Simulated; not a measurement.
# Sn2GeO3: one candidate of a structure search, part 3 of 4

Where does this trial cell of Sn2GeO3 go when cell and atoms are let free?

DFT PBE, scalar-relativistic, plane waves, PAW. Earlier steps stand in the parts before.

## (4) Full relaxation

The end of the coarse run is made exact in the group found at a tolerance of 0.06 Å and reduced to its primitive cell.

The input, input.yaml:

```yaml
crystal:
  lattice:
    - [3.0711827291, 0.0, 0.0]
    - [0.0, 3.0711827291, 0.0]
    - [0.0, 0.0, 9.1885667534]
  atoms:
    - { symbol: Sn, position: [0.0, 0.0, 0.3270555558] }
    - { symbol: Sn, position: [0.0, 0.0, 0.6729444442] }
    - { symbol: Ge, position: [0.0, 0.0, 0.0] }
    - { symbol: O, position: [0.5, 0.5, 0.1561509784] }
    - { symbol: O, position: [0.5, 0.5, 0.5] }
    - { symbol: O, position: [0.5, 0.5, 0.8438490216] }
basis:
  ecutwfc: 420
kpoints:
  mp_grid: { grid: [12, 12, 4] }
hamiltonian:
  xc: pbe
scf:
  occupations: { method: gaussian, width: 0.01 }
output:
  forces: true
  stress: true
  eigenvalues: true
  write_density: true
  write_potential: true
  elf: true
  volumetric_format: npy
relax:
  adjacent_minimum: "off"
  f_tol: 0.01
  max_steps: 80
  cell: { stress_tol: 0.05 }
```

Command:

```bash
$ dft run input.yaml --threads 1 --pin off --max-ram 2560MiB --backend cpu --events-out ev --progress --plain --runs-dir out
```

Output:

```text
Warning: RAYON_NUM_THREADS=1 ignored (pool sized by the plan → 1); use --threads N
Engine: dft, x86_64-unknown-linux-gnu
Pseudopotentials: kind: paw
Pseudopotential: Sn, paw, valence charge 14, recommended cutoff 420 eV (normal), Sn.paw
Pseudopotential: Ge, paw, valence charge 14, recommended cutoff 420 eV (normal), Ge.paw
Pseudopotential: O, paw, valence charge 6, recommended cutoff 420 eV (normal), O.paw
Functional definition: PBE
  parameter kappa = 0.804
  parameter beta = 0.06672455060314922
  exchange = pbe_x(kappa = kappa, mu = beta*pi^2/3)
  correlation = pbe_c(beta = beta)
Crystal: 6 atoms, lattice volume = 86.668 Å³
Basis set: ecut = 420 eV, 1695 PW (Γ), exchange–correlation on 48×48×128 points (8 copies of the dense FFT grid, shifted against one another)
Bands: 36, of which v1, the nominal top of the filled ones, is band 30 counted from 1 (29 counted from 0)
Symmetry: 16 space group operations
Space group: P4/mmm (ITA 123), of the structure as read, at distance tolerance 4.4e-5 Å
k-points: 84 of 576
Non-local potential: Sn, projectors of the file, l = 0: 2, l = 1: 2, l = 2: 2, l = 3: 2
Non-local potential: Ge, projectors of the file, l = 0: 2, l = 1: 2, l = 2: 3, l = 3: 1
Non-local potential: O, projectors of the file, l = 0: 2, l = 1: 2, l = 2: 1
PAW form: soft (Blöchl's): semilocal exchange-correlation on the pseudo side does not see the compensation charge
PAW one-centre angular grid: Sn, 590 points (default); XC on 64 Gauss nodes
PAW one-centre angular grid: Ge, 590 points (default); XC on 64 Gauss nodes
PAW one-centre angular grid: O, 110 points (default); XC on 64 Gauss nodes
Initial density: superposition of atomic densities (neutral atoms: chi_scale 0, normalization atom), corrected by the library's trained network
Initial wavefunctions: pseudopotential atomic-orbital guess
Functional: x = pbe(κ = 0.804, μ = 0.2195149727645171), c = pbe(β = 0.06672455060314922)
SCF iter   1: F=—  HF=-18040.691223 eV  |F-HF|=—  |Δ(HF+E_count)|=         —  Δρ=7.22e-3  dr2=7.50e-2  ethr=1.77e-3  ⟨swp⟩=6.8  Hψ=12560  notcnv=0
preconditioner: auto → Resta (q_TF=auto, 2.566 Å⁻¹)  ε∞=4.1  [insulator: Δε(μ)=0.107 eV  Ē_g=17.672 eV  σ=0.010 eV  W_gap=0.63  n_scr=26 (ndim 8)  ℏωp=30.9 eV  f_vac=0.000  D(μ)=1.49/eV (n_scr^D=4)  ε∞_Penn≈4.1]
SCF iter   2: F=—  HF=-18040.679508 eV  |F-HF|=—  |Δ(HF+E_count)|=   1.17e-2  Δρ=2.86e-3  dr2=1.22e-2  ethr=1.25e-4  ⟨swp⟩=2.0  Hψ=4063  notcnv=0  defer=103
SCF iter   3: F=—  HF=-18040.677568 eV  |F-HF|=—  |Δ(HF+E_count)|=   1.94e-3  Δρ=5.41e-4  dr2=3.12e-4  ethr=2.03e-5  ⟨swp⟩=2.0  Hψ=3923  notcnv=0  defer=112
SCF iter   4: F=—  HF=-18040.677487 eV  |F-HF|=—  |Δ(HF+E_count)|=   8.14e-5  Δρ=1.94e-4  dr2=4.93e-5  ethr=5.21e-7  ⟨swp⟩=2.1  Hψ=4943  notcnv=0  defer=113
SCF iter   5: F=—  HF=-18040.677420 eV  |F-HF|=—  |Δ(HF+E_count)|=   6.61e-5  Δρ=5.40e-5  dr2=2.05e-6  ethr=8.22e-8  ⟨swp⟩=2.0  Hψ=5387  notcnv=0  defer=113
SCF iter   6: F=—  HF=-18040.677420 eV  |F-HF|=—  |Δ(HF+E_count)|=   4.83e-7  Δρ=2.38e-5  dr2=3.14e-7  ethr=3.42e-9  ⟨swp⟩=2.0  Hψ=5343  notcnv=0  defer=113
SCF iter   7: F=-18040.677420 eV  HF=-18040.677420 eV  |F-HF|=2.32e-9  |Δ(HF+E_count)|=   1.15e-7  Δρ=5.55e-6  dr2=1.77e-8  ethr=1.67e-10  ⟨swp⟩=12.7  Hψ=21220  notcnv=0
SCF 1 converged in 7 iterations: F = -18040.677420 eV  dr2 = 1.77e-8
relax step   1: F+E_penalty+E_count = -18040.67742008 eV  Δ(F+E_penalty+E_count) = +0.000e0 eV  max|allowed force component| = 3.109e-3 eV/Å  Δτ_max = 0.0000 Å  P = -0.481 GPa  Ω = 86.668 Å³  (7 SCF iters, dr2 threshold 1.00e-7 eV, accepted)
Crystal: 6 atoms, lattice volume = 85.823 Å³
Basis set: ecut = 420 eV, 1679 PW (Γ), exchange–correlation on 48×48×128 points (8 copies of the dense FFT grid, shifted against one another)
Initial density: handed on by an earlier stage of this run
Initial wavefunctions: those handed on with the density
iter 1 solved again at ethr=1.12e-6 eV; its pass at ethr=3.10e-3 eV (dr2=6.73e-4 eV) is discarded
SCF iter   1: F=—  HF=-18040.679588 eV  |F-HF|=—  |Δ(HF+E_count)|=         —  Δρ=6.47e-4  dr2=6.77e-4  ethr=1.12e-6  ⟨swp⟩=2.3  Hψ=15441  notcnv=0
preconditioner: auto → Resta (q_TF=auto, 2.570 Å⁻¹)  ε∞=4.1  [insulator: Δε(μ)=0.075 eV  Ē_g=17.740 eV  σ=0.010 eV  W_gap=0.63  n_scr=26 (ndim 8)  ℏωp=31.0 eV  f_vac=0.000  D(μ)=1.49/eV (n_scr^D=4)  ε∞_Penn≈4.1]
SCF iter   2: F=—  HF=-18040.679514 eV  |F-HF|=—  |Δ(HF+E_count)|=   7.44e-5  Δρ=2.93e-4  dr2=9.80e-5  ethr=1.12e-6  ⟨swp⟩=1.2  Hψ=3044  notcnv=0
SCF iter   3: F=—  HF=-18040.679450 eV  |F-HF|=—  |Δ(HF+E_count)|=   6.35e-5  Δρ=7.02e-5  dr2=4.92e-6  ethr=1.63e-7  ⟨swp⟩=1.8  Hψ=3429  notcnv=0
iter 4 did not close the SCF: its close was put off for the readings that it lacked (scf_convergence_deferred on its scf_iter line)
SCF iter   4: F=-18040.679450 eV  HF=-18040.679450 eV  |F-HF|=2.02e-7  |Δ(HF+E_count)|=   1.53e-7  Δρ=1.74e-5  dr2=2.68e-7  ethr=8.20e-9  ⟨swp⟩=2.0  Hψ=5474  notcnv=0
iter 5 did not close the SCF: its close was put off for the readings that it lacked (scf_convergence_deferred on its scf_iter line)
SCF iter   5: F=-18040.679450 eV  HF=-18040.679450 eV  |F-HF|=1.14e-8  |Δ(HF+E_count)|=   3.49e-8  Δρ=5.03e-6  dr2=1.32e-8  ethr=4.47e-10  ⟨swp⟩=2.0  Hψ=5519  notcnv=0
SCF iter   6: F=-18040.679450 eV  HF=-18040.679450 eV  |F-HF|=8.80e-10  |Δ(HF+E_count)|=  7.28e-12  Δρ=2.08e-6  dr2=2.12e-9  ethr=2.20e-11  ⟨swp⟩=5.8  Hψ=17340  notcnv=0
the search or the solves at the SCF's close seem to have found levels that the self-consistency loop had missed (the run counts 1). By its estimate they hold under 1e-12 electrons; where the run keeps them, the occupations were computed again with them
SCF 2 converged in 6 iterations: F = -18040.679450 eV  dr2 = 2.12e-9
relax step   2: F+E_penalty+E_count = -18040.67945029 eV  Δ(F+E_penalty+E_count) = -2.030e-3 eV  max|allowed force component| = 2.657e-2 eV/Å  Δτ_max = 0.0029 Å  P = +0.614 GPa  Ω = 85.823 Å³  energy of the carried Pulay correction = +2.580e-3 eV  (6 SCF iters, dr2 threshold 6.00e-7 eV, rejected (line search))
Crystal: 6 atoms, lattice volume = 86.282 Å³
iter 1 solved again at ethr=6.41e-7 eV; its pass at ethr=3.10e-3 eV (dr2=3.84e-4 eV) is discarded
SCF iter   1: F=—  HF=-18040.679342 eV  |F-HF|=—  |Δ(HF+E_count)|=         —  Δρ=5.09e-4  dr2=3.80e-4  ethr=6.41e-7  ⟨swp⟩=2.1  Hψ=14580  notcnv=0
preconditioner: auto → Resta (q_TF=auto, 2.568 Å⁻¹)  ε∞=4.1  [insulator: Δε(μ)=0.084 eV  Ē_g=17.711 eV  σ=0.010 eV  W_gap=0.63  n_scr=26 (ndim 8)  ℏωp=31.0 eV  f_vac=0.000  D(μ)=1.49/eV (n_scr^D=4)  ε∞_Penn≈4.1]
SCF iter   2: F=—  HF=-18040.679298 eV  |F-HF|=—  |Δ(HF+E_count)|=   4.42e-5  Δρ=2.15e-4  dr2=4.40e-5  ethr=6.34e-7  ⟨swp⟩=1.3  Hψ=3054  notcnv=0
SCF iter   3: F=—  HF=-18040.679240 eV  |F-HF|=—  |Δ(HF+E_count)|=   5.78e-5  Δρ=5.28e-5  dr2=2.46e-6  ethr=7.33e-8  ⟨swp⟩=1.5  Hψ=3089  notcnv=0
SCF iter   4: F=—  HF=-18040.679242 eV  |F-HF|=—  |Δ(HF+E_count)|=   1.82e-6  Δρ=1.26e-5  dr2=2.04e-7  ethr=4.09e-9  ⟨swp⟩=2.7  Hψ=5549  notcnv=0
SCF iter   5: F=—  HF=-18040.679242 eV  |F-HF|=—  |Δ(HF+E_count)|=   1.03e-8  Δρ=3.10e-6  dr2=3.93e-9  ethr=3.41e-10  ⟨swp⟩=2.0  Hψ=5413  notcnv=0
SCF iter   6: F=—  HF=-18040.679242 eV  |F-HF|=—  |Δ(HF+E_count)|=  3.38e-10  Δρ=1.38e-6  dr2=8.71e-10  ethr=6.55e-12  ⟨swp⟩=2.0  Hψ=5519  notcnv=0
SCF iter   7: F=—  HF=-18040.679242 eV  |F-HF|=—  |Δ(HF+E_count)|=  5.38e-10  Δρ=3.62e-7  dr2=6.50e-11  ethr=1.45e-12  ⟨swp⟩=2.0  Hψ=5425  notcnv=0
SCF iter   8: F=-18040.679242 eV  HF=-18040.679242 eV  |F-HF|=0.00e0  |Δ(HF+E_count)|=  5.82e-11  Δρ=6.25e-8  dr2=2.49e-12  ethr=1.00e-12  ⟨swp⟩=6.0  Hψ=13142  notcnv=0
SCF 3 converged in 8 iterations: F = -18040.679242 eV  dr2 = 2.49e-12
relax step   3: F+E_penalty+E_count = -18040.67924165 eV  Δ(F+E_penalty+E_count) = -1.822e-3 eV  max|allowed force component| = 6.127e-3 eV/Å  Δτ_max = 0.0009 Å  P = +0.005 GPa  Ω = 86.282 Å³  energy of the carried Pulay correction = +1.174e-3 eV  (8 SCF iters, accepted)
Initial wavefunctions: pseudopotential atomic-orbital guess (no wavefunctions were taken with the density)
iter 1 solved again at ethr=1.58e-7 eV; its pass at ethr=3.10e-3 eV (dr2=9.48e-5 eV) is discarded
SCF iter   1: F=—  HF=-18040.678178 eV  |F-HF|=—  |Δ(HF+E_count)|=         —  Δρ=3.22e-5  dr2=1.54e-7  ethr=1.58e-7  ⟨swp⟩=3.0  Hψ=19562  notcnv=0
preconditioner: auto → Resta (q_TF=auto, 2.568 Å⁻¹)  ε∞=4.1  [insulator: Δε(μ)=0.086 eV  Ē_g=17.712 eV  σ=0.010 eV  W_gap=0.63  n_scr=26 (ndim 8)  ℏωp=31.0 eV  f_vac=0.000  D(μ)=1.49/eV (n_scr^D=4)  ε∞_Penn≈4.1]
SCF iter   2: F=—  HF=-18040.678130 eV  |F-HF|=—  |Δ(HF+E_count)|=   4.85e-5  Δρ=1.50e-5  dr2=2.55e-8  ethr=2.56e-10  ⟨swp⟩=3.0  Hψ=6103  notcnv=0
SCF iter   3: F=—  HF=-18040.678130 eV  |F-HF|=—  |Δ(HF+E_count)|=   5.82e-8  Δρ=3.29e-6  dr2=1.66e-9  ethr=4.25e-11  ⟨swp⟩=2.0  Hψ=4287  notcnv=0
SCF iter   4: F=—  HF=-18040.678130 eV  |F-HF|=—  |Δ(HF+E_count)|=   3.14e-9  Δρ=4.11e-7  dr2=4.26e-11  ethr=2.77e-12  ⟨swp⟩=2.0  Hψ=5547  notcnv=0
iter 5 did not close the SCF: its close was put off for the readings that it lacked (scf_convergence_deferred on its scf_iter line)
SCF iter   5: F=-18040.678130 eV  HF=-18040.678130 eV  |F-HF|=3.64e-12  |Δ(HF+E_count)|=  1.09e-11  Δρ=1.26e-7  dr2=7.35e-12  ethr=1.00e-12  ⟨swp⟩=2.0  Hψ=3444  notcnv=0
SCF iter   6: F=-18040.678130 eV  HF=-18040.678130 eV  |F-HF|=0.00e0  |Δ(HF+E_count)|=  3.64e-12  Δρ=4.66e-8  dr2=1.62e-12  ethr=1.00e-12  ⟨swp⟩=4.5  Hψ=12462  notcnv=0
SCF 4 converged in 6 iterations: F = -18040.678130 eV  dr2 = 1.62e-12
relax step   4: F+E_penalty+E_count = -18040.67812998 eV  Δ(F+E_penalty+E_count) = +1.112e-3 eV  max|allowed force component| = 6.126e-3 eV/Å  Δτ_max = 0.0000 Å  P = -0.017 GPa  Ω = 86.282 Å³  stress off target by 2.73e-2 GPa  SCF on the basis re-selected at this cell (its energy is not comparable with the rows above)  (6 SCF iters)
basis re-selected at this cell: Δ(F+E_penalty+E_count) = +1.112e-3 eV, ΔP = -0.023 GPa vs the last step (what re-selecting the basis moved, of the pressure what is left beyond the Pulay correction that the steps carried, after the strain that the cell walked since its last selection, with what the two solves' SCF thresholds leave and, on support functions, any second-order correction that the steps lacked; it is no measure of the basis error at this ecutwfc). This SCF's stress stands 2.73e-2 GPa from its target on what of the cell is left free (relax.cell.stress_tol is 5.00e-2 GPa) and its largest allowed force component is 6.13e-3 eV/Å (relax.f_tol is 1.00e-2 eV/Å): within both
SCF converged after 6 iterations
Free energy (F): -18040.678130 eV
Harris-Foulkes:  -18040.678130 eV  (|F-HF|=0.00e0)
Internal energy: -18040.678056 eV  (E = F + TS)
E sigma→0 (E₀):  -18040.678093 eV
Entropy (-TS):   -0.000074 eV (-0.012 meV/atom)
Fermi energy:    11.098400 eV
--- Per-component energies (eV) ---
  E_band       = -213.813408
  E_kinetic    = 996.475227
  E_local      = -4211.758765  (includes V_loc(G=0)·N_el)
  E_nonlocal   = 490.134247
  E_hartree    = 2075.663191
  E_xc         = -1063.526627
  E_vxc        = -539.760160  (∫ρ·V_xc dr)
  E_paw        = -10748.315462  (= ΣΔE_a)
  E_vpaw       = -1100.237652  (= ΣTr[D̂ρ^β])
  E_aug_tail   = 0.007288  (compensation charges beyond the density's cutoff)
  E_ewald      = -5579.357154
  E_smearing   = -0.000074  (= −TS)
  E_closure    = 0.000000  (closes the sum)
  Σ components = -18040.678130   (vs F -18040.678130, Δ=0.00e0)
--- Forces (eV/Å), atoms counted from 1 ---
  atom   1  Sn    -0.00000000     0.00000000     0.00612642
  atom   2  Sn    -0.00000000     0.00000000    -0.00612642
  atom   3  Ge    -0.00000000    -0.00000000     0.00000000
  atom   4  O      0.00000000     0.00000000    -0.00145587
  atom   5  O      0.00000000    -0.00000000     0.00000000
  atom   6  O      0.00000000     0.00000000     0.00145587
  max |Σ_I F_I| component: 2.17e-19 eV/Å
--- Stress (GPa, compression-positive) ---
       -0.027264       0.000000       0.000000
        0.000000      -0.027264       0.000000
        0.000000       0.000000       0.002536
  P = ⅓ Tr σ = -0.0173 GPa (-0.173 kbar)
--- Band table (eV; the first three rows and the last of 84) ---
  k-point 0: bands = ["-14.0551", "-14.0355", "-13.9827", "-13.9827", "-13.9656", "-10.7600", "-10.7532", "-10.6502", "-10.5427", "-10.4102", "-10.4102", "-10.3726", "-10.3726", "-10.3466", "-10.3436", "-7.1102", "-6.5855", "-6.4915", "2.1815", "2.3100", "3.3717", "8.5294", "8.5351", "8.5351", "9.0718", "9.0944", "9.0944", "9.1336", "9.1336", "9.2781", "12.9502", "13.2111", "17.4946", "17.4946", "18.7377", "18.7377"]
  k-point 1: bands = ["-14.0551", "-14.0355", "-13.9827", "-13.9827", "-13.9656", "-10.7600", "-10.7532", "-10.6505", "-10.5424", "-10.4101", "-10.4101", "-10.3727", "-10.3727", "-10.3466", "-10.3436", "-7.0661", "-6.7449", "-6.3735", "1.9386", "2.6301", "3.2999", "8.4301", "8.5790", "8.5790", "8.9184", "8.9184", "8.9548", "9.2674", "9.2674", "9.6473", "11.9624", "14.4199", "17.4677", "17.4753", "17.4753", "18.7613"]
  k-point 2: bands = ["-14.0551", "-14.0355", "-13.9827", "-13.9827", "-13.9656", "-10.7600", "-10.7532", "-10.6508", "-10.5421", "-10.4100", "-10.4100", "-10.3728", "-10.3728", "-10.3466", "-10.3436", "-6.9700", "-6.8973", "-6.3144", "1.8262", "2.8759", "3.1720", "8.3471", "8.6640", "8.6640", "8.7780", "8.7780", "8.9202", "9.3257", "9.3257", "9.9959", "11.4011", "15.7218", "16.0851", "17.4566", "17.4566", "18.7849"]
  k-point 83: bands = ["-14.0193", "-14.0038", "-14.0038", "-13.9985", "-13.9529", "-10.6526", "-10.6087", "-10.5247", "-10.5247", "-10.4721", "-10.4721", "-10.4715", "-10.3451", "-10.2585", "-10.2565", "-5.7460", "-5.6608", "-5.5422", "5.2137", "5.7801", "5.7801", "5.9152", "5.9152", "6.9884", "7.6622", "7.6746", "7.6746", "8.8089", "9.1691", "9.4097", "10.8940", "10.9489", "10.9489", "13.6753", "13.6753", "14.0013"]
--- Relaxed structure (3 steps of the walk, 2 accepted, 1 SCFs on fresh bases) ---
  F+E_penalty+E_count = -18040.67812998 eV   max|allowed force component| = 6.126e-3 eV/Å   (the final SCF, on the basis selected at the relaxed cell)
  cell:  # Å, volume = 86.2821 Å³
    - [3.065096839488547, 6.682871605522822e-35, 0.0]
    - [6.682871605522822e-35, 3.065096839488547, 0.0]
    - [0.0, 0.0, 9.184013055020142]
  atoms:
    - { symbol: Sn, position: [-3.26613100287796e-37, -3.0619978151980876e-38, 0.32701277217905195] }
    - { symbol: Sn, position: [-3.26613100287796e-37, -3.0619978151980876e-38, 0.6729872278209483] }
    - { symbol: Ge, position: [-3.26613100287796e-37, -3.0619978151980876e-38, 0.0] }
    - { symbol: O, position: [0.5, 0.5, 0.15605770566337832] }
    - { symbol: O, position: [0.5, 0.5, 0.5] }
    - { symbol: O, position: [0.5, 0.5, 0.8439422943366218] }
```

It took 20 s on 1 thread of AMD EPYC 9R45 (Zen 5), shared host; peak memory 0.55 GiB.

Step by step:

```csv
step,E - E(step 1) (eV/cell),largest force component (eV/Å),pressure (GPa),volume (Å³)
1,0.0000,0.0031,-0.48,86.67
2,-0.0020,0.0266,0.61,85.82
3,-0.0018,0.0061,0.01,86.28
4,-0.0007,0.0061,-0.02,86.28
```

Step 1 is the start. Step 4 repeats the geometry before it on a plane-wave basis chosen anew for that cell, so its energy need not be comparable with the rows above. Step 2 was tried and not accepted. The walk judges its steps with a correction for the finite basis (Pulay term) that this column leaves out, so accepted steps can climb here and lower ones be refused.

|  | before | after | change |
| --- | --- | --- | --- |
| a (Å) | 3.071 | 3.065 | -0.2 % |
| b (Å) | 3.071 | 3.065 | -0.2 % |
| c (Å) | 9.189 | 9.184 | 0.0 % |
| volume (Å³/atom) | 14.44 | 14.38 | -0.4 % |
| shortest distance (Å) | 2.603 | 2.598 | -0.2 % |
| space group (0.01 Å) | P4/mmm | P4/mmm | same |

Forces and stress were held to the start's 16 operations: a distortion of lower symmetry was not tested.

Density in a lattice plane of the grid's cell (edges 3.07 and 9.18 Å, at 1.000 of the third edge), which holds Sn and Ge.

Ten even steps from '0' (0.08 e/Å³) to '9' (56.19 e/Å³):
```
10000000
00000000
00000000
00000000
00000000
21000001
21000001
00000000
00000000
00000000
00000000
00000000
21000001
21000001
00000000
00000000
00000000
00000000
10000000
91000001
```
Columns run along the first of these edges and rows up along the second, over one cell in 8 and 20 even steps from the bottom left corner. Atoms in the plane (fractional): Sn at (1.00, 0.33), Sn at (1.00, 0.67), Ge at (1.00, 0.00).

ELF in the same plane.

Ten even steps from '0' (0.00) to '9' (0.43):
```
36952596
99621269
54211124
65311135
67742477
01764671
00764670
57742477
76421246
33211123
76421246
57742477
00764670
01764671
67742477
65311135
54211124
99621269
36952596
71972791
```
Columns run along the first of these edges and rows up along the second, over one cell in 8 and 20 even steps from the bottom left corner. Atoms in the plane (fractional): Sn at (1.00, 0.33), Sn at (1.00, 0.67), Ge at (1.00, 0.00).

Both are smooth fields of the valence electrons: close to the nuclei they are not physical.

Outside the cores ELF peaks at 0.83 in the shell around O, 0.6 Å from O.

(Part 3 of 4 ends here.)
